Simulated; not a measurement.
# Mo3Ru2: from a guess to a relaxed structure, part 3 of 3

Where does this trial cell of Mo3Ru2 go when cell and atoms are let free?

DFT PBE, scalar-relativistic, plane waves, PAW.

**4. Spin check on a coarse mesh**

The input, input.yaml:

```yaml
crystal:
  lattice:
    - [2.7547045605, 0.0, 0.0]
    - [-1.3773522803, 2.3856441293, 0.0]
    - [0.0, 0.0, 23.0482475022]
  atoms:
    - { symbol: Mo, position: [0.3333333333, 0.6666666667, 0.75], spin: 1.0 }
    - { symbol: Mo, position: [0.3333333333, 0.6666666667, 0.1422201251], spin: 1.0 }
    - { symbol: Mo, position: [0.3333333333, 0.6666666667, 0.3577798749], spin: 1.0 }
    - { symbol: Mo, position: [0.6666666667, 0.3333333333, 0.8577798749], spin: 1.0 }
    - { symbol: Mo, position: [0.6666666667, 0.3333333333, 0.25], spin: 1.0 }
    - { symbol: Mo, position: [0.6666666667, 0.3333333333, 0.6422201251], spin: 1.0 }
    - { symbol: Ru, position: [0.3333333333, 0.6666666667, 0.9514459212], spin: 1.0 }
    - { symbol: Ru, position: [0.3333333333, 0.6666666667, 0.5485540788], spin: 1.0 }
    - { symbol: Ru, position: [0.6666666667, 0.3333333333, 0.0485540788], spin: 1.0 }
    - { symbol: Ru, position: [0.6666666667, 0.3333333333, 0.4514459212], spin: 1.0 }
basis:
  ecutwfc: 420
kpoints:
  mp_grid: { grid: [6, 6, 1] }
hamiltonian:
  xc: pbe
scf:
  occupations: { method: gaussian, width: 0.1 }
  lower_state_search: "off"
output:
  forces: true
  stress: true
  eigenvalues: true
  populations: true
magnetization:
  spin_polarized: true
```

Command:

```console
> dft run input.yaml --threads 1 --pin off --max-ram 2560MiB --backend cpu --events-out ev --progress --plain --runs-dir out
```

Standard output (excerpt; [...] marks lines left out):

```text
[...]
SCF converged after 16 iterations
Magnetization: -0.0000 μB (74.0000 up, 74.0000 down)
Absolute magnetization: 0.0000 μB (∫|ρ↑−ρ↓|, with the PAW one-centre terms)
Spin contamination: 0.0000 ħ² per cell (⟨S²⟩ above its minimum at these occupations)
[...]
Free energy (F): -53248.960954 eV
[...]
E sigma→0 (E₀):  -53248.938780 eV
Entropy (-TS):   -0.044348 eV (-4.435 meV/atom)
Fermi energy:    21.160287 eV
[...]
--- Löwdin populations: 10 sites ---
  site symbol       q [e]    m [muB]
     0     Mo     13.9210     0.0000
     1     Mo     13.9061    -0.0000
     2     Mo     13.9061    -0.0000
     3     Mo     13.9061    -0.0000
     4     Mo     13.9210     0.0000
     5     Mo     13.9061    -0.0000
     6     Ru     15.9450     0.0000
     7     Ru     15.9450     0.0000
     8     Ru     15.9450     0.0000
     9     Ru     15.9450     0.0000
  spilling = 0.005090 (of n_electrons = 148.000000)
```

Wall time 11 s (1 thread of Intel Xeon 6975P-C (Granite Rapids), shared host); peak memory 0.6 GiB.

By site:

```csv
atom,Löwdin electrons
Mo1,13.92
Mo2,13.91
Mo3,13.91
Mo4,13.91
Mo5,13.92
Mo6,13.91
Ru7,15.95
Ru8,15.95
Ru9,15.95
Ru10,15.95
```

The Löwdin counts miss 0.75 of the 148 electrons, which the atomic orbitals do not span, so they are no charges.

The same cell is solved with trial moments on Mo and Ru. The largest site moment that stays is 0.00 μB and the cell's total 0.00 μB. The workflow keeps spin only above 0.25 μB on a site, so the next run goes without spin.

**5. Relaxation on the finer mesh**

The end of the coarse run is made exact in the group found at a tolerance of 0.06 Å and reduced to its primitive cell.

The input, input.yaml:

```yaml
crystal:
  lattice:
    - [2.7547045605, 0.0, 0.0]
    - [-1.3773522803, 2.3856441293, 0.0]
    - [0.0, 0.0, 23.0482475022]
  atoms:
    - { symbol: Mo, position: [0.3333333333, 0.6666666667, 0.75] }
    - { symbol: Mo, position: [0.3333333333, 0.6666666667, 0.1422201251] }
    - { symbol: Mo, position: [0.3333333333, 0.6666666667, 0.3577798749] }
    - { symbol: Mo, position: [0.6666666667, 0.3333333333, 0.8577798749] }
    - { symbol: Mo, position: [0.6666666667, 0.3333333333, 0.25] }
    - { symbol: Mo, position: [0.6666666667, 0.3333333333, 0.6422201251] }
    - { symbol: Ru, position: [0.3333333333, 0.6666666667, 0.9514459212] }
    - { symbol: Ru, position: [0.3333333333, 0.6666666667, 0.5485540788] }
    - { symbol: Ru, position: [0.6666666667, 0.3333333333, 0.0485540788] }
    - { symbol: Ru, position: [0.6666666667, 0.3333333333, 0.4514459212] }
basis:
  ecutwfc: 420
kpoints:
  mp_grid: { grid: [18, 18, 2] }
hamiltonian:
  xc: pbe
scf:
  occupations: { method: gaussian, width: 0.1 }
output:
  forces: true
  stress: true
  eigenvalues: true
  write_density: true
  write_potential: true
  elf: true
  volumetric_format: npy
relax:
  adjacent_minimum: "off"
  f_tol: 0.01
  max_steps: 80
  cell: { stress_tol: 0.05 }
```

Command:

```console
> dft run input.yaml --threads 1 --pin off --max-ram 2560MiB --backend cpu --events-out ev --progress --plain --runs-dir out
```

Standard output:

```text
Warning: RAYON_NUM_THREADS=1 ignored (pool sized by the plan → 1); use --threads N
Engine: dft, x86_64-unknown-linux-gnu
Pseudopotentials: kind: paw
Pseudopotential: Mo, paw, valence charge 14, recommended cutoff 420 eV (normal), Mo.paw
Pseudopotential: Ru, paw, valence charge 16, recommended cutoff 420 eV (normal), Ru.paw
Functional definition: PBE
  parameter kappa = 0.804
  parameter beta = 0.06672455060314922
  exchange = pbe_x(kappa = kappa, mu = beta*pi^2/3)
  correlation = pbe_c(beta = beta)
Crystal: 10 atoms, lattice volume = 151.467 Å³
Basis set: ecut = 420 eV, 2963 PW (Γ), exchange–correlation on 40×40×320 points (8 copies of the dense FFT grid, shifted against one another)
Bands: 89, of which v1, the nominal top of the filled ones, is band 74 counted from 1 (73 counted from 0)
Symmetry: 24 space group operations
Space group: P63/mmc (ITA 194), of the structure as read, at distance tolerance 5.3e-5 Å
k-points: 74 of 648
Non-local potential: Mo, projectors of the file, l = 0: 3, l = 1: 2, l = 2: 2, l = 3: 1
Non-local potential: Ru, projectors of the file, l = 0: 3, l = 1: 2, l = 2: 2, l = 3: 1
PAW form: soft (Blöchl's): semilocal exchange-correlation on the pseudo side does not see the compensation charge
PAW one-centre angular grid: Mo, 590 points (default); XC on 64 Gauss nodes
PAW one-centre angular grid: Ru, 590 points (default); XC on 64 Gauss nodes
Initial density: superposition of atomic densities (neutral atoms: chi_scale 0, normalization atom), corrected by the library's trained network
Initial wavefunctions: pseudopotential atomic-orbital guess
Functional: x = pbe(κ = 0.804, μ = 0.2195149727645171), c = pbe(β = 0.06672455060314922)
SCF iter   1: F=—  HF=-53249.122267 eV  |F-HF|=—  |Δ(HF+E_count)|=         —  Δρ=1.27e-2  dr2=1.68e0  ethr=1.77e-3  ⟨swp⟩=5.0  Hψ=20366  notcnv=0
preconditioner: auto → Kerker (q_TF=auto, 2.718 Å⁻¹)  [metal: Δε(μ)=0.001 eV  Ē_g=4.243 eV  σ=0.100 eV  W_gap=0.00  n_scr=48 (ndim 8)  ℏωp=24.9 eV  f_vac=0.000  D(μ)=10.08/eV (n_scr^D=126)]
SCF iter   2: F=—  HF=-53249.093950 eV  |F-HF|=—  |Δ(HF+E_count)|=   2.83e-2  Δρ=6.72e-3  dr2=5.45e-1  ethr=1.14e-3  ⟨swp⟩=1.0  Hψ=7622  notcnv=0
SCF iter   3: F=—  HF=-53249.078266 eV  |F-HF|=—  |Δ(HF+E_count)|=   1.57e-2  Δρ=8.88e-4  dr2=9.14e-3  ethr=3.68e-4  ⟨swp⟩=1.0  Hψ=6102  notcnv=0  defer=1
SCF iter   4: F=—  HF=-53249.077806 eV  |F-HF|=—  |Δ(HF+E_count)|=   4.60e-4  Δρ=2.02e-4  dr2=9.54e-5  ethr=6.18e-6  ⟨swp⟩=1.2  Hψ=6158  notcnv=0  defer=1
SCF iter   5: F=—  HF=-53249.077837 eV  |F-HF|=—  |Δ(HF+E_count)|=   3.09e-5  Δρ=6.46e-5  dr2=1.99e-5  ethr=6.45e-8  ⟨swp⟩=2.0  Hψ=11688  notcnv=0  defer=1
SCF iter   6: F=—  HF=-53249.077836 eV  |F-HF|=—  |Δ(HF+E_count)|=   6.86e-7  Δρ=1.43e-5  dr2=2.68e-7  ethr=1.34e-8  ⟨swp⟩=1.5  Hψ=6303  notcnv=0  defer=1
SCF iter   7: F=-53249.077836 eV  HF=-53249.077836 eV  |F-HF|=6.79e-9  |Δ(HF+E_count)|=   3.90e-8  Δρ=3.32e-6  dr2=1.74e-8  ethr=6.76e-11  ⟨swp⟩=10.9  Hψ=40903  notcnv=0
SCF 1 converged in 7 iterations: F = -53249.077836 eV  dr2 = 1.74e-8
relax step   1: F+E_penalty+E_count = -53249.07783642 eV  Δ(F+E_penalty+E_count) = +0.000e0 eV  max|allowed force component| = 1.778e-1 eV/Å  Δτ_max = 0.0000 Å  P = -0.140 GPa  Ω = 151.467 Å³  (7 SCF iters, dr2 threshold 1.00e-7 eV, accepted)
[... 15 lines left out ...]
relax step   2: F+E_penalty+E_count = -53249.08146776 eV  Δ(F+E_penalty+E_count) = -3.631e-3 eV  max|allowed force component| = 7.991e-2 eV/Å  Δτ_max = 0.0182 Å  P = +0.360 GPa  Ω = 151.117 Å³  energy of the carried Pulay correction = +1.152e-4 eV  (6 SCF iters, dr2 threshold 1.00e-6 eV, accepted)
[... 12 lines left out ...]
relax step   3: F+E_penalty+E_count = -53249.08716782 eV  Δ(F+E_penalty+E_count) = -5.700e-3 eV  max|allowed force component| = 3.800e-2 eV/Å  Δτ_max = 0.0048 Å  P = -0.053 GPa  Ω = 151.342 Å³  energy of the carried Pulay correction = +4.102e-5 eV  (6 SCF iters, dr2 threshold 1.00e-6 eV, accepted)
[... 10 lines left out ...]
relax step   4: F+E_penalty+E_count = -53249.08664727 eV  Δ(F+E_penalty+E_count) = +5.206e-4 eV  max|allowed force component| = 3.884e-2 eV/Å  Δτ_max = 0.0057 Å  P = +0.531 GPa  Ω = 150.946 Å³  energy of the carried Pulay correction = +1.716e-4 eV  (6 SCF iters, dr2 threshold 9.03e-8 eV, rejected (line search))
[... 12 lines left out ...]
relax step   5: F+E_penalty+E_count = -53249.08752697 eV  Δ(F+E_penalty+E_count) = -3.591e-4 eV  max|allowed force component| = 9.449e-3 eV/Å  Δτ_max = 0.0023 Å  P = +0.011 GPa  Ω = 151.278 Å³  energy of the carried Pulay correction = +6.218e-5 eV  (8 SCF iters, accepted)
[... 16 lines left out ...]
relax step   6: F+E_penalty+E_count = -53249.08745920 eV  Δ(F+E_penalty+E_count) = +6.777e-5 eV  max|allowed force component| = 9.434e-3 eV/Å  Δτ_max = 0.0000 Å  P = +0.012 GPa  Ω = 151.278 Å³  stress off target by 3.55e-2 GPa  SCF on the basis re-selected at this cell (its energy is not comparable with the rows above)  (8 SCF iters)
basis re-selected at this cell: Δ(F+E_penalty+E_count) = +6.777e-5 eV, ΔP = +0.000 GPa vs the last step (what re-selecting the basis moved, of the pressure what is left beyond the Pulay correction that the steps carried, after the strain that the cell walked since its last selection, with what the two solves' SCF thresholds leave and, on support functions, any second-order correction that the steps lacked; it is no measure of the basis error at this ecutwfc). This SCF's stress stands 3.55e-2 GPa from its target on what of the cell is left free (relax.cell.stress_tol is 5.00e-2 GPa) and its largest allowed force component is 9.43e-3 eV/Å (relax.f_tol is 1.00e-2 eV/Å): within both
SCF converged after 8 iterations
Free energy (F): -53249.087459 eV
Harris-Foulkes:  -53249.087459 eV  (|F-HF|=0.00e0)
Internal energy: -53249.036270 eV  (E = F + TS)
E sigma→0 (E₀):  -53249.061864 eV
Entropy (-TS):   -0.051190 eV (-5.119 meV/atom)
Fermi energy:    21.169009 eV
--- Per-component energies (eV) ---
  E_band       = -631.864680
  E_kinetic    = 4702.605871
  E_local      = -11288.914713  (includes V_loc(G=0)·N_el)
  E_nonlocal   = 2230.811151
  E_hartree    = 3902.443294
  E_xc         = -1862.219593
  E_vxc        = -2329.741589  (∫ρ·V_xc dr)
  E_paw        = -33051.170440  (= ΣΔE_a)
  E_vpaw       = -1751.511543  (= ΣTr[D̂ρ^β])
  E_aug_tail   = -0.000444  (compensation charges beyond the density's cutoff)
  E_ewald      = -17882.591396
  E_smearing   = -0.051190  (= −TS)
  E_closure    = -0.000000  (closes the sum)
  Σ components = -53249.087459   (vs F -53249.087459, Δ=0.00e0)
--- Forces (eV/Å), atoms counted from 1 ---
  atom   1  Mo    -0.00000000    -0.00000000     0.00000000
  atom   2  Mo     0.00000000     0.00000000    -0.00015217
  atom   3  Mo     0.00000000     0.00000000     0.00015217
  atom   4  Mo    -0.00000000    -0.00000000     0.00015217
  atom   5  Mo     0.00000000     0.00000000    -0.00000000
  atom   6  Mo    -0.00000000    -0.00000000    -0.00015217
  atom   7  Ru     0.00000000    -0.00000000     0.00943399
  atom   8  Ru     0.00000000    -0.00000000    -0.00943399
  atom   9  Ru    -0.00000000     0.00000000    -0.00943399
  atom  10  Ru    -0.00000000     0.00000000     0.00943399
  max |Σ_I F_I| component: 1.04e-17 eV/Å
--- Stress (GPa, compression-positive) ---
       -0.000270      -0.000000      -0.000000
       -0.000000      -0.000270      -0.000000
       -0.000000      -0.000000       0.035460
  P = ⅓ Tr σ = 0.0116 GPa (0.116 kbar)
--- Band table (eV; the first three rows and the last of 74) ---
  k-point 0: bands = ["-51.5590", "-51.5590", "-51.4826", "-51.4826", "-39.6985", "-39.6985", "-39.6137", "-39.6137", "-39.5844", "-39.5844", "-21.7513", "-21.7513", "-21.2919", "-21.2919", "-21.2160", "-21.2160", "-21.2160", "-21.2160", "-21.1485", "-21.1485", "-21.1485", "-21.1485", "-14.1030", "-14.1020", "-13.7199", "-13.7176", "-13.4106", "-13.4094", "-13.0480", "-13.0480", "-13.0480", "-13.0480", "-12.9995", "-12.9995", "-12.9995", "-12.9995", "-12.9767", "-12.9767", "-12.9766", "-12.9766", "13.9685", "14.1828", "14.6358", "15.3579", "15.4055", "15.6932", "15.8347", "16.1072", "16.3506", "16.3589", "18.7632", "18.8812", "18.8812", "18.8820", "18.8820", "19.0381", "19.0705", "19.0705", "19.0750", "19.0750", "19.3093", "19.3959", "19.4887", "19.7421", "19.8853", "20.0844", "20.0844", "20.1330", "20.1330", "20.2630", "20.2630", "20.2780", "20.2780", "20.7483", "20.7483", "20.7534", "20.7534", "20.9906", "21.1538", "21.1538", "21.2777", "21.2777", "21.7516", "22.0281", "22.0281", "22.1780", "22.1780", "22.4451", "23.2236"]
[... 3 lines left out ...]
--- Relaxed structure (5 steps of the walk, 4 accepted, 1 SCFs on fresh bases) ---
  F+E_penalty+E_count = -53249.08745920 eV   max|allowed force component| = 9.434e-3 eV/Å   (the final SCF, on the basis selected at the relaxed cell)
  cell:  # Å, volume = 151.2780 Å³
    - [2.75873075646844, 2.8909782955239293e-11, 1.3104440672603063e-33]
    - [-1.3793653782592565, 2.3891309172886754, 1.492483427977707e-34]
    - [1.1380677875576877e-32, 7.772170256491527e-33, 22.952319866134864]
  atoms:
    - { symbol: Mo, position: [0.3333333333333333, 0.6666666666666667, 0.7500000000000002] }
    - { symbol: Mo, position: [0.3333333333333333, 0.6666666666666667, 0.14218300216415192] }
    - { symbol: Mo, position: [0.3333333333333333, 0.6666666666666667, 0.35781699783584814] }
    - { symbol: Mo, position: [0.6666666666666667, 0.33333333333333337, 0.8578169978358483] }
    - { symbol: Mo, position: [0.6666666666666667, 0.33333333333333337, 0.25000000000000006] }
    - { symbol: Mo, position: [0.6666666666666667, 0.33333333333333337, 0.642183002164152] }
    - { symbol: Ru, position: [0.3333333333333333, 0.6666666666666667, 0.9521260172636088] }
    - { symbol: Ru, position: [0.3333333333333333, 0.6666666666666667, 0.5478739827363915] }
    - { symbol: Ru, position: [0.6666666666666667, 0.33333333333333337, 0.04787398273639156] }
    - { symbol: Ru, position: [0.6666666666666667, 0.33333333333333337, 0.4521260172636086] }
```

Run time: 2.8 min. Hardware: 1 thread of Intel Xeon 6975P-C (Granite Rapids), shared host; peak memory 0.98 GiB.

The steps of the relaxation:

```csv
step,energy from step 1 (eV/cell),largest force component (eV/Å),pressure (GPa),volume (Å³)
1,0.0000,0.1778,-0.14,151.47
2,-0.0036,0.0799,0.36,151.12
3,-0.0093,0.0380,-0.05,151.34
4,-0.0088,0.0388,0.53,150.95
5,-0.0097,0.0094,0.01,151.28
6,-0.0096,0.0094,0.01,151.28
```

Step 1 is the start. Step 6 repeats the geometry before it on a plane-wave basis chosen anew for that cell, so its energy need not be comparable with the rows above. Step 4 was tried and not accepted.

|  | before | after | change |
| --- | --- | --- | --- |
| a (Å) | 2.755 | 2.759 | +0.1 % |
| b (Å) | 2.755 | 2.759 | +0.1 % |
| c (Å) | 23.048 | 22.952 | -0.4 % |
| volume (Å³/atom) | 15.15 | 15.13 | -0.1 % |
| shortest distance (Å) | 2.681 | 2.687 | +0.2 % |
| space group (0.01 Å) | P6_3/mmc | P6_3/mmc | same |

Forces and stress were held to the start's 24 operations: a distortion of lower symmetry was not tested.

Density in a lattice plane of the grid's cell (edges 2.76 and 22.95 Å, at 0.333 of the third edge), which holds Mo and Ru.

Ten even steps from ' ' (0.23 e/Å³) to '@' (9.92 e/Å³):
```
  ..        
            
      ==**==
            
  ..        
            
      ==**==
            
  ..        
            
      **@@**
            
  ..        
            
      ++**++
            
  ..        
            
      **@@**
            
```
Columns run along the first of these edges and rows up along the second, over one cell in 6 and 20 even steps from the bottom left corner. Atoms in the plane (fractional): Mo at (0.67, 0.86), Mo at (0.67, 0.25), Mo at (0.67, 0.64), Ru at (0.67, 0.05), Ru at (0.67, 0.45).

ELF in the same plane.

Values, 12 rows by 6 columns:
```
0.29 0.24 0.29 0.31 0.28 0.31
0.21 0.32 0.23 0.61 0.75 0.60
0.39 0.55 0.41 0.27 0.38 0.27
0.21 0.32 0.23 0.61 0.74 0.59
0.28 0.23 0.28 0.32 0.29 0.31
0.26 0.24 0.26 0.24 0.22 0.24
0.28 0.32 0.28 0.34 0.43 0.34
0.21 0.28 0.23 0.33 0.50 0.34
0.39 0.29 0.41 0.73 0.37 0.71
0.21 0.28 0.23 0.33 0.50 0.34
0.29 0.32 0.29 0.35 0.42 0.35
0.27 0.24 0.26 0.23 0.20 0.23
```
Columns run along the first of these edges and rows up along the second, over one cell in 6 and 12 even steps from the bottom left corner. Atoms in the plane (fractional): Mo at (0.67, 0.86), Mo at (0.67, 0.25), Mo at (0.67, 0.64), Ru at (0.67, 0.05), Ru at (0.67, 0.45).

Both are smooth fields of the valence electrons: close to the nuclei they are not physical.

Maxima of ELF outside the ion cores: 0.54 between the atoms, 1.6 Å from Mo.

**6. Outcome**

What follows sums up all 3 parts. Changes of volume or cell count from the first structure of part 1.

| quantity | value |
| --- | --- |
| symmetry at the end (tolerance 0.05 Å) | space group P6_3/mmc (No. 194) |
| conventional cell | a = 2.759 Å, b = 2.759 Å, c = 22.952 Å, α = 90.00°, β = 90.00°, γ = 120.00° |
| volume | 15.13 Å³/atom |
| energy over the elements | +0.18 eV/atom |
| gap on the mesh | none (metal) |

**Reading.** The space group P6_3/mmc (No. 194) is kept, and the volume per atom shrinks by 6.3 % from the first guess. With a positive formation energy it can't be a ground state. No finished test with a distortion of lower symmetry is shown, so the end may be a saddle point. Other magnetic orders were not searched.
